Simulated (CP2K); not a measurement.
# CH3I (methyl iodide): revPBE-D3(BJ)/TZV2P-MOLOPT-PBE-GTH (core potential)

Wanted: the energy of CH3I (methyl iodide). 

Program for the calculation: CP2K 2026.2.

1 further run of the same task is left out (set aside as unsound or not needed).

**What was measured.**

NIST CCCBDB quotes, for the gas: dipole moment 1.62 D.

How close the calculation comes is told below.

## Step 1: The molecule

CH3I has 5 atoms, charge 0, and is taken as a singlet. As SMILES, `CI`. The shape is that of a PBE0-D4/def2-TZVP optimisation.

Bond lengths: C1–I2 2.129 Å, C1–H3 1.086 Å, C1–H4 1.086 Å, C1–H5 1.086 Å. Angles: I2–C1–H3 107.7°, I2–C1–H4 107.7°, I2–C1–H5 107.7°, H3–C1–H4 111.2°, H3–C1–H5 111.2°, H4–C1–H5 111.2°.

## Step 2: A single-point energy at revPBE-D3(BJ)/TZV2P-MOLOPT-PBE-GTH (core potential)

Contents of run.inp:

```
&FORCE_EVAL
  METHOD QUICKSTEP
  &DFT
    BASIS_SET_FILE_NAME BASIS_MOLOPT_UZH
    POTENTIAL_FILE_NAME POTENTIAL_UZH
    # Quickstep
    &QS
      METHOD GPW
      EPS_DEFAULT 1.0E-10
    &END QS
    &MGRID
      CUTOFF 400
      REL_CUTOFF 50
      NGRIDS 4
    &END MGRID
    # isolated system
    &POISSON
      PERIODIC NONE
      POISSON_SOLVER WAVELET
    &END POISSON
    &SCF
      SCF_GUESS ATOMIC
      EPS_SCF 1.0E-06
      MAX_SCF 40
      &OT
        MINIMIZER DIIS
        PRECONDITIONER FULL_ALL
      &END OT
      &OUTER_SCF
        EPS_SCF 1.0E-06
        MAX_SCF 8
      &END OUTER_SCF
    &END SCF
    # functional
    &XC
      &XC_FUNCTIONAL
        &PBE
          PARAMETRIZATION REVPBE
        &END PBE
      &END XC_FUNCTIONAL
      &VDW_POTENTIAL
        POTENTIAL_TYPE PAIR_POTENTIAL
        &PAIR_POTENTIAL
          TYPE DFTD3(BJ)
          PARAMETER_FILE_NAME dftd3.dat
          REFERENCE_FUNCTIONAL revPBE
          R_CUTOFF 15
        &END PAIR_POTENTIAL
      &END VDW_POTENTIAL
    &END XC
    # extra output
    &PRINT
      &MOMENTS
        PERIODIC F
        REFERENCE COM
        MAX_MOMENT 1
      &END MOMENTS
      &MO_CUBES
        NLUMO 5
        NHOMO -1
        WRITE_CUBE F
      &END MO_CUBES
      &HIRSHFELD OFF
      &END HIRSHFELD
    &END PRINT
  &END DFT
  &SUBSYS
    &CELL
      ABC 12.4 12.4 12.4
      PERIODIC NONE
    &END CELL
    &COORD
      C      6.273765     5.803000     6.427085
      I      6.685925     7.323860     4.995445
      H      7.078515     5.076140     6.377345
      H      6.229635     6.273150     7.404555
      H      5.321485     5.352510     6.165095
    &END COORD
    &KIND C
      BASIS_SET TZV2P-MOLOPT-PBE-GTH-q4
      POTENTIAL GTH-PBE-q4
    &END KIND
    &KIND I
      BASIS_SET TZV2P-MOLOPT-PBE-GTH-q7
      POTENTIAL GTH-PBE-q7
    &END KIND
    &KIND H
      BASIS_SET TZV2P-MOLOPT-PBE-GTH-q1
      POTENTIAL GTH-PBE-q1
    &END KIND
  &END SUBSYS
&END FORCE_EVAL

&GLOBAL
  PROJECT run
  RUN_TYPE ENERGY
  PRINT_LEVEL MEDIUM
&END GLOBAL
```

Run with:

```bash
$ OMP_NUM_THREADS=1 cp2k.psmp -i run.inp -o run.out
```

The log of the run:

```text
CP2K| version string:                                       CP2K version 2026.2
[...]
 GLOBAL| Method name                                                        CP2K
[...]
 GLOBAL| Run type                                                         ENERGY
[...]
 DFT| Spin restricted Kohn-Sham (RKS) calculation                            RKS
 DFT| Multiplicity                                                             1
[...]
 DFT| Charge                                                                   0
[...]
 FUNCTIONAL| PBE:
[...]
 QS| Method:                                                                 GPW
[...]
 QS| Density cutoff [a.u.]:                                                200.0
[...]
 QS| Relative density cutoff [a.u.]:                                        25.0
[...]
                             - Atoms:                                          5
[...]
                             - Spherical basis functions:                    100
[...]
 Number of electrons:                                                         14
[...]
     1 OT DIIS     0.15E+00    2.9     0.15999905       -17.8660981906 -1.79E+01
[...]
    18 OT DIIS     0.15E+00    2.3     0.00000048       -18.9670362073 -3.56E-11
  *** SCF run converged in    18 steps ***
[...]
  Overlap energy of the core charge distribution:               0.00000109262152
  Self energy of the core charge distribution:                -42.23390893129242
  Core Hamiltonian energy:                                     10.60888487205459
  Hartree energy:                                              17.76010396886866
  Exchange-correlation energy:                                 -5.09499798645683
  Dispersion energy:                                           -0.00711922313122
  Total energy:                                               -18.96703620733570
[...]
                     Mulliken Population Analysis
 #  Atom  Element  Kind  Atomic population                           Net charge
       1     C        1          3.992258                              0.007742
       2     I        2          7.130367                             -0.130367
       3     H        3          0.959116                              0.040884
       4     H        3          0.959043                              0.040957
       5     H        3          0.959214                              0.040786
 # Total charge                             14.000000                  0.000000
[...]
  Dipole moment [Debye]
    X= -0.3261280E+00 Y= -0.1203415E+01 Z=  0.1132751E+01  Total=      1.6845453
[...]
 WARNING : did not converge in ot_eigensolver
 number of iterations          299  exceeded maximum
 current gradient / target gradient   5.0607448594873993E-004  /    1.0000000000000001E-005
[...]
 HOMO - LUMO gap [eV] :    4.549625
 ENERGY| Total FORCE_EVAL ( QS ) energy [hartree]            -18.967036207335696
[...]
```

Run time: 45 s. Hardware: 1 thread of Arm Neoverse V2, shared host; peak memory 1.2 GiB.

## Step 3: Summary of results

Level: revPBE-D3(BJ)/TZV2P-MOLOPT-PBE-GTH (core potential).

| quantity | value |
| --- | --- |
| total energy | -18.96704 Eh |
| dipole moment | 1.68 D |
| HOMO energy | -6.10 eV |
| LUMO energy | -1.55 eV |
| HOMO–LUMO gap | 4.55 eV |
| dispersion energy | -18.69 kJ/mol |

In words: Experiment gives 1.62 D for the dipole moment (NIST CCCBDB), so the computed value is 0.06 D (4 %) too high.
